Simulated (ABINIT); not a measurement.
MoPt2:

```xyz
3
Lattice="-1.3740 1.9575 4.1190 1.3740 -1.9575 4.1190 1.3740 1.9575 -4.1190" Properties=species:S:1:pos:R:3 pbc="T T T"
Pt    0.0000    0.0000    2.9080
Pt    0.0000    0.0000    5.3300
Mo    0.0000    0.0000    0.0000
```

```yaml
Program: ABINIT 10.8.3 (patched build)
Task: relaxation of cell and atoms
Functional: PBEsol
Potentials_or_basis: JTH PAW PBE v2.0
Cutoff: 435 eV
k_mesh: 10 × 10 × 10
Occupations: fermi-dirac, width 0.05 eV
Spin: no spin polarisation
```

At the start: pressure 13.2 GPa; volume 14.77 Å³/atom.

Question: How do energy, volume and symmetry change on relaxing?

Answer: Over 10 steps the energy falls by 206.5 meV/atom and the volume is 14.93 Å³/atom (+1.1 %); space group Immm (No. 71, to 0.05 Å).

Step by step:
```
step  energy change (eV)  largest force (eV/Å)  pressure (GPa)  volume (Å³)
   1              0.0000                5.1988           13.17        44.31
   2             -0.4467                1.7682           -5.09        46.11
   3             -0.5449                1.0201           -2.68        45.46
   4             -0.6053                0.1292            1.17        44.66
   5             -0.6139                0.0307            0.69        44.70
   6             -0.6185                0.0631           -0.24        44.83
   7             -0.6191                0.0236           -0.23        44.83
   8             -0.6194                0.0133           -0.03        44.80
   9             -0.6194                0.0140            0.05        44.79
  10             -0.6194                0.0050            0.04        44.79
```

Final structure:
```
Pt Mo
1.0
    -1.37668    1.96514    4.13855
     1.37668   -1.96514    4.13855
     1.37668    1.96514   -4.13855
Pt Mo
2 1
Cartesian
  0.0000 0.0000 2.7874
  0.0000 0.0000 5.4897
  0.0000 0.0000 0.0000
```

Caveat: the PAW data sets were made with another functional, which shifts forces and pressure a little; the atomic spheres overlap.

The PBEsol cell relaxation behind this (3 atoms in its input) took 11 min on 4 MPI ranks of Arm Neoverse V1. Command: `mpirun --bind-to none -np 4 abinit run.abi > log 2>&1`. The host was shared, so the time is rough.
